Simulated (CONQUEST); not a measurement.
**Ga3Se: equation of state with PBEsol**

The system is Ga3Se.

```
Se Ga
1.0
     4.43246    0.00000    0.00000
     0.00000    4.43246    0.00000
     0.00000    0.00000    4.43246
Se Ga
1 3
Cartesian
  0.0000 0.0000 0.0000
  0.0000 2.2162 2.2162
  2.2162 0.0000 2.2162
  2.2162 2.2162 0.0000
```

The cell comes from a database or a generator and needn't be the stable form of this composition.

| Item | Value |
| --- | --- |
| Program | CONQUEST 1.3 |
| Task | equation of state |
| Functional | PBEsol |
| Potentials or basis | PseudoDojo NC PBEsol, DZP, grid of 48 × 48 × 48 points |
| k mesh | 6 × 6 × 6 |
| Occupations | fermi-dirac, width 0.05 eV |
| Spin | no spin polarisation |
| Solver | diagonalisation |
| SCF tolerance | 1e-06 |

| Property | Result |
| --- | --- |
| Equilibrium volume | 20.36 Å³/atom (rough: see the caveat) |
| Bulk modulus | 41 GPa (rough) |

Energy against volume, from the lowest point:
```tsv
volume (Å³/atom)	energy (meV/atom)
20.465	0.00
20.900	1.77
21.335	5.48
21.771	11.91
22.206	19.94
22.642	29.34
23.077	41.34
```

All runs of the series together: 11 min on 1 thread of Intel(R) Xeon(R) Platinum 8488C (Sapphire Rapids), with other jobs on the host.

Caveat: the minimum lies near or beyond the end of the volumes run; the points scatter about the fit; the fit is doubtful: noisy points or a state that changes with volume; the DZP basis gives volumes some 2 % larger than converged bases do, and moduli off by several per cent; the basis of atomic orbitals isn't converged, which shifts pressures, moduli and gaps.
